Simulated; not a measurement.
# CH4FGaTe: single points with varied inputs, part 2 of 2

Gaussian basis; the settings change from run to run. The steps go on from the part before.

## Step 6: LC-wPBE/def2-TZVPP

Set apart from the defaults: multiplicity 3, restricted open-shell orbitals, atoms shaken by 0.15 Å, the search for lower states set to off.

in.yaml reads:

```yaml
crystal:
  periodic: [false, false, false]
  atoms:
    - {symbol: C, position_ang: [0.108437, 0.935816, -0.710907]}
    - {symbol: Ga, position_ang: [0.342549, -0.291266, 1.028796]}
    - {symbol: F, position_ang: [0.902019, 0.069263, 2.416164]}
    - {symbol: Te, position_ang: [-0.468295, -2.592684, 1.094661]}
    - {symbol: H, position_ang: [-0.195132, 1.964838, -0.307446]}
    - {symbol: H, position_ang: [-0.405909, 0.752800, -1.749435]}
    - {symbol: H, position_ang: [1.331801, 1.357165, -0.566792]}
    - {symbol: H, position_ang: [-1.132565, -2.618202, -0.648227]}
basis:
  gaussian: {orbitals: def2-TZVPP}
magnetization: {spin_polarized: false, initial_magnetization: 2}
hamiltonian: {xc: {name: LC-wPBE}}
scf: {lower_state_search: off}
output: {forces: true}
```

Command:

```console
$ dft run in.yaml --threads 4 --pin off --events-out ev --progress --plain --max-ram 10444MiB
```

Standard output:

```text
Functional definition: LC-wPBE
  name "LC-wPBE"
  cite "Vydrov & Scuseria, J. Chem. Phys. 125, 234109 (2006) doi:10.1063/1.2409292"
  cite "Heyd & Scuseria, J. Chem. Phys. 120, 7274 (2004) doi:10.1063/1.1668634"
  cite "Ernzerhof & Perdew, J. Chem. Phys. 109, 3313 (1998) doi:10.1063/1.476928"
  cite "Perdew, Burke & Ernzerhof, Phys. Rev. Lett. 77, 3865 (1996) doi:10.1103/PhysRevLett.77.3865"
  parent pbe
  parameter omega = 0.4/bohr
  exchange = pbe_x_sr(omega) + exact_x_lr(omega)
  correlation = pbe_c
these checks for a lower state are left out or cut short: stability, starts, cluster_reference, orbital_swaps, neighbouring_geometries, increment
1326 factors; their error is unknown
390 factors; integrals over basis functions are off by at most 9.7e-5 eV
mean field evaluation 1: about -63471.1851 eV, gradient 5.9e1 eV
mean field evaluation 2: about -63454.9531 eV, gradient 9.1e1 eV
mean field evaluation 4: about -63479.6221 eV, gradient 1.4e1 eV
mean field evaluation 8: about -63480.2658 eV, gradient 7.3e-1 eV
mean field evaluation 16: about -63480.1241 eV, gradient 4.1e-3 eV
mean field evaluation 32: about -63480.1241 eV, gradient 7.3e-6 eV
mean field -63480.12406022 eV, -2332.8515308395 hartree, gradient 7.3e-6 eV, S^2 2.000000; 0 other end points of the search recorded, 0 dependent functions left out
the calculation of the forces begins
reference -63480.12406023 eV, -2332.8515308398 hartree; 38, 36 occupied and 178, 180 virtual orbitals, 1326 factors
Total energy: -63480.12406023 eV, -2332.8515308398 hartree
Atom 0 at     0.108437     0.935816    -0.710907 Å, force     2.881259     2.422582     2.467681 eV/Å
Atom 1 at     0.342549    -0.291266     1.028796 Å, force    -4.354520    -0.710809   -11.066595 eV/Å
Atom 2 at     0.902019     0.069263     2.416164 Å, force     3.804478     2.931407     8.612393 eV/Å
Atom 3 at    -0.468295    -2.592684     1.094661 Å, force     0.282449    -1.517172     1.954692 eV/Å
Atom 4 at    -0.195132     1.964838    -0.307446 Å, force    -0.563479    -1.495755    -0.512989 eV/Å
Atom 5 at    -0.405909     0.752800    -1.749435 Å, force     1.703373    -0.067256     2.255539 eV/Å
Atom 6 at     1.331801     1.357165    -0.566792 Å, force    -3.069832    -1.691453    -1.772230 eV/Å
Atom 7 at    -1.132565    -2.618202    -0.648227 Å, force    -0.683728     0.128457    -1.938491 eV/Å
Dipole moment:     0.157954     0.361835     0.001449 e Å
Checks for a lower state left out: stability, starts, cluster_reference, orbital_swaps, neighbouring_geometries, increment
```

Wall time 4.3 s (4 threads of Intel Xeon Platinum 8259CL at 2.50GHz, shared host); peak memory 0.4 GiB.

Largest force 11.914 eV/Å, dipole 1.90 D.

## Step 7: B97M-V/def2-mTZVPP

Options: charge -1, multiplicity 2.

in.yaml reads:

```yaml
crystal:
  periodic: [false, false, false]
  atoms:
    - {symbol: C, position_ang: [0.134274, 1.087764, -0.641913]}
    - {symbol: Ga, position_ang: [0.244054, -0.249803, 0.773941]}
    - {symbol: F, position_ang: [1.067873, 0.210568, 2.264127]}
    - {symbol: Te, position_ang: [-0.591241, -2.612611, 0.921894]}
    - {symbol: H, position_ang: [-0.437181, 1.945268, -0.281200]}
    - {symbol: H, position_ang: [-0.345127, 0.683860, -1.532809]}
    - {symbol: H, position_ang: [1.140332, 1.429044, -0.892701]}
    - {symbol: H, position_ang: [-1.212985, -2.494089, -0.611349]}
basis:
  gaussian: {orbitals: def2-mTZVPP}
total_charge: -1
magnetization: {spin_polarized: true, initial_magnetization: 1}
hamiltonian: {xc: {name: B97M-V}}
```

The command is unchanged.

Standard output:

```text
Functional definition: B97M-V
  name "B97M-V"
  cite "Mardirossian & Head-Gordon, J. Chem. Phys. 142, 074111 (2015) doi:10.1063/1.4907719"
  cite "Becke, J. Chem. Phys. 107, 8554 (1997) doi:10.1063/1.475007"
  cite "Vydrov & Van Voorhis, J. Chem. Phys. 133, 244103 (2010) doi:10.1063/1.3521275"
  # Of w^i u^j: cxij and so on, Table III.
  parameter cx00 = 1.000
  parameter cx01 = 1.308
  parameter cx02 = 1.901
  parameter cx10 = 0.416
  parameter cx11 = 3.070
  parameter css00 = 1.000
  parameter css02 = -1.855
  parameter css10 = -5.668
  parameter css32 = -20.497
  parameter css42 = -20.364
  parameter cos00 = 1.000
  parameter cos01 = 1.573
  parameter cos03 = -6.298
  parameter cos10 = 2.535
  parameter cos32 = -6.427
  parameter b = 6.0
  parameter c = 0.01
  gx(w, u) = cx00 + cx01*u + cx02*u^2 + (cx10 + cx11*u)*w
  gss(w, u) = css00 + css02*u^2 + css10*w + (css32*w^3 + css42*w^4)*u^2
  gos(w, u) = cos00 + cos01*u + cos03*u^3 + cos10*w + cos32*w^3*u^2
  exchange = spin_sum(e_x_unif_s*gx(b97_w, b97_u_x))
  correlation = spin_sum(e_c_pw_mod_same_spin*gss(b97_w, b97_u_same))
      + integral(e_c_pw_mod_opposite_spin*gos(b97_w_opposite, b97_u_opposite)) + vv10(b, c)
1303 factors; their error is unknown
mean field evaluation 1: about -63477.8853 eV, gradient 3.2e1 eV
mean field evaluation 2: about -63470.4359 eV, gradient 4.9e1 eV
mean field evaluation 4: about -63481.8086 eV, gradient 6.7e0 eV
mean field evaluation 8: about -63482.3115 eV, gradient 7.1e-1 eV
mean field evaluation 16: about -63482.1773 eV, gradient 9.1e-2 eV
mean field evaluation 32: about -63482.1774 eV, gradient 4.8e-5 eV
mean field evaluation 64: about -63481.8252 eV, gradient 6.5e0 eV
mean field -63482.17741082 eV, -2332.9269900823 hartree, gradient 7.3e-6 eV, S^2 0.753451; 6 other end points of the search recorded, 0 dependent functions left out
reference -63482.17747390 eV, -2332.9269924006 hartree; 38, 37 occupied and 97, 98 virtual orbitals, 1303 factors
Total energy: -63482.17747390 eV, -2332.9269924006 hartree
```

Wall time 16 s (4 threads of Intel Xeon Platinum 8259CL at 2.50GHz, shared host); peak memory 0.52 GiB.

⟨S²⟩ 0.753.

## Step 8: PBE-QIDH/ANO-RCC-VTZP

in.yaml, as its differences from that of step 7:

```diff
@@ -12,5 +12,3 @@
 basis:
-  gaussian: {orbitals: def2-mTZVPP}
-total_charge: -1
-magnetization: {spin_polarized: true, initial_magnetization: 1}
-hamiltonian: {xc: {name: B97M-V}}
+  gaussian: {orbitals: ANO-RCC-VTZP}
+hamiltonian: {xc: {name: PBE-QIDH}}
```

Same command.

Standard output:

```text
Functional definition: PBE-QIDH
  name "PBE-QIDH"
  cite "Brémond, Sancho-García, Pérez-Jiménez & Adamo, J. Chem. Phys. 141, 031101 (2014) doi:10.1063/1.4890314"
  cite "Perdew, Burke & Ernzerhof, Phys. Rev. Lett. 77, 3865 (1996) doi:10.1103/PhysRevLett.77.3865"
  parameter a = 3^(-1/3)
  parameter c = 1/3
  exchange = (1 - a)*pbe_x + a*exact_x
  correlation = (1 - c)*pbe_c + c*(mp2_os + mp2_ss)
1522 factors; integrals over basis functions are off by at most 9.7e-4 eV
mean field evaluation 1: about -241525.6452 eV, gradient 4.7e1 eV
mean field evaluation 2: about -241525.7413 eV, gradient 4.7e1 eV
mean field evaluation 4: about -241529.9319 eV, gradient 5.8e0 eV
mean field evaluation 8: about -241529.9928 eV, gradient 5.2e-1 eV
mean field evaluation 16: about -241529.9936 eV, gradient 5.4e-4 eV
mean field -241529.99358349 eV, -8876.0635492836 hartree, gradient 4.0e-6 eV, S^2 0.000000; 0 other end points of the search recorded, 0 dependent functions left out
29 core orbitals not correlated: weight in the atoms' cores, before any rotation towards them, 1.000 or more for the frozen orbitals, at most 0.000 for the correlated occupied ones
reference -241529.99360313 eV, -8876.0635500052 hartree; 22, 22 occupied and 176, 176 virtual orbitals, 1522 factors
second order -45.06259946 eV of doubles, -0.00000000 eV of singles
Total energy: -241545.01446961 eV, -8876.6155566671 hartree
Relativity: scalar
```

Wall time 19 s (4 threads of Intel Xeon Platinum 8259CL at 2.50GHz, shared host); peak memory 0.85 GiB.

## Step 9: r2SCANh/def2-SVPD

This run has high accuracy.

in.yaml, as its differences from that of step 8:

```diff
@@ -12,3 +12,5 @@
 basis:
-  gaussian: {orbitals: ANO-RCC-VTZP}
-hamiltonian: {xc: {name: PBE-QIDH}}
+  gaussian: {orbitals: def2-SVPD}
+hamiltonian: {xc: {name: r2SCANh}}
+accuracy: high
+output: {forces: true}
```

The command is unchanged.

Standard output:

```text
Functional definition: r2SCANh
  name "r2SCANh"
  cite "Bursch, Neugebauer, Ehlert & Grimme, J. Chem. Phys. 156, 134105 (2022) doi:10.1063/5.0086040"
  cite "Furness, Kaplan, Ning, Perdew & Sun, J. Phys. Chem. Lett. 11, 8208 (2020) doi:10.1021/acs.jpclett.0c02405"
  cite "Furness, Kaplan, Ning, Perdew & Sun, J. Phys. Chem. Lett. 11, 9248 (2020) doi:10.1021/acs.jpclett.0c03077"
  parent r2scan
  parameter a = 0.1
  parameter k0 = 0.174
  parameter k1 = 0.065
  parameter a1 = 4.9479
  exchange = (1 - a)*r2scan_x(k0 = k0, k1 = k1, a1 = a1) + a*exact_x
  correlation = r2scan_c
3057 factors; integrals over basis functions are off by at most 4.6e-9 eV
mean field evaluation 1: about -63475.7796 eV, gradient 6.2e1 eV
mean field evaluation 2: about -63460.8825 eV, gradient 1.1e2 eV
mean field evaluation 4: about -63483.2596 eV, gradient 5.6e0 eV
mean field evaluation 8: about -63483.3514 eV, gradient 1.1e-1 eV
mean field evaluation 16: about -63483.3514 eV, gradient 2.7e-5 eV
mean field -63483.35140765 eV, -2332.9701336700 hartree, gradient 6.2e-8 eV, S^2 0.000000; 0 other end points of the search recorded, 0 dependent functions left out
the calculation of the forces begins
reference -63483.35140929 eV, -2332.9701337304 hartree; 37, 37 occupied and 111, 111 virtual orbitals, 3057 factors
Total energy: -63483.35140929 eV, -2332.9701337304 hartree
Atom 0 at     0.134274     1.087764    -0.641913 Å, force     0.016837    -0.245273     0.250147 eV/Å
Atom 1 at     0.244054    -0.249803     0.773941 Å, force    -0.112863    -0.001363    -0.259687 eV/Å
Atom 2 at     1.067873     0.210568     2.264127 Å, force     0.087497     0.051170     0.157456 eV/Å
Atom 3 at    -0.591241    -2.612611     0.921894 Å, force     0.041357    -0.007812     0.102380 eV/Å
Atom 4 at    -0.437181     1.945268    -0.281200 Å, force    -0.109817     0.178811     0.068511 eV/Å
Atom 5 at    -0.345127     0.683860    -1.532809 Å, force    -0.094433    -0.066135    -0.185547 eV/Å
Atom 6 at     1.140332     1.429044    -0.892701 Å, force     0.201529     0.076920    -0.051564 eV/Å
Atom 7 at    -1.212985    -2.494089    -0.611349 Å, force    -0.030108     0.013682    -0.081696 eV/Å
Dipole moment:    -0.218908     0.045771    -0.541519 e Å
```

It took 13 s on 4 threads of Intel Xeon Platinum 8259CL at 2.50GHz, shared host; peak memory 0.91 GiB.

Largest force 0.351 eV/Å, dipole 2.81 D.

## Step 10: All runs side by side

```tsv
level	charge	multiplicity	geometry	functions	energy (eV)	time
B3LYP5/def2-mTZVPP	0	1	relaxed	135	-63490.318	3 s
MP2/def2-mTZVP	0	3	shaken	122	-63409.158	8 s
revPBE0/STO-3G	1	2	relaxed, point charge	59	-233739.030	4.7 s
revPBE/def2-TZVPD	1	2	relaxed	226	-63481.957	11 s
LC-wPBE/def2-TZVPP	0	3	shaken	216	-63480.124	4.3 s
B97M-V/def2-mTZVPP	-1	2	relaxed	135	-63482.177	16 s
PBE-QIDH/ANO-RCC-VTZP	0	1	relaxed	227	-241545.014	19 s
r2SCANh/def2-SVPD	0	1	relaxed	148	-63483.351	13 s
```

## Step 11: What came out

The summary covers parts 1 to 2.

| quantity | value |
| --- | --- |
| runs | 8 |
| quickest | B3LYP5/def2-mTZVPP, 3 s |
| slowest | PBE-QIDH/ANO-RCC-VTZP, 19 s |
| spread of total energies, same state and geometry | 178061.7 eV |
| dipole, same state and geometry | 2.71 to 2.81 D |

What this shows: PBE-QIDH/ANO-RCC-VTZP took 6 times as long as B3LYP5/def2-mTZVPP. The jobs differ in tasks and options as well as level. Total energies at one charge and spin differ by 178062 eV between levels, so only differences within one level mean anything. Some of these runs are scalar-relativistic and others not, which shifts the totals of all-electron atoms past neon by several eV an atom and more; core potentials, where a basis has them, take the core out of the total altogether. At the PBE0-D4/def2-TZVP geometry and in the same state, the sound runs without point charges leave forces up to 0.47 eV/Å (B3LYP5/def2-mTZVPP).
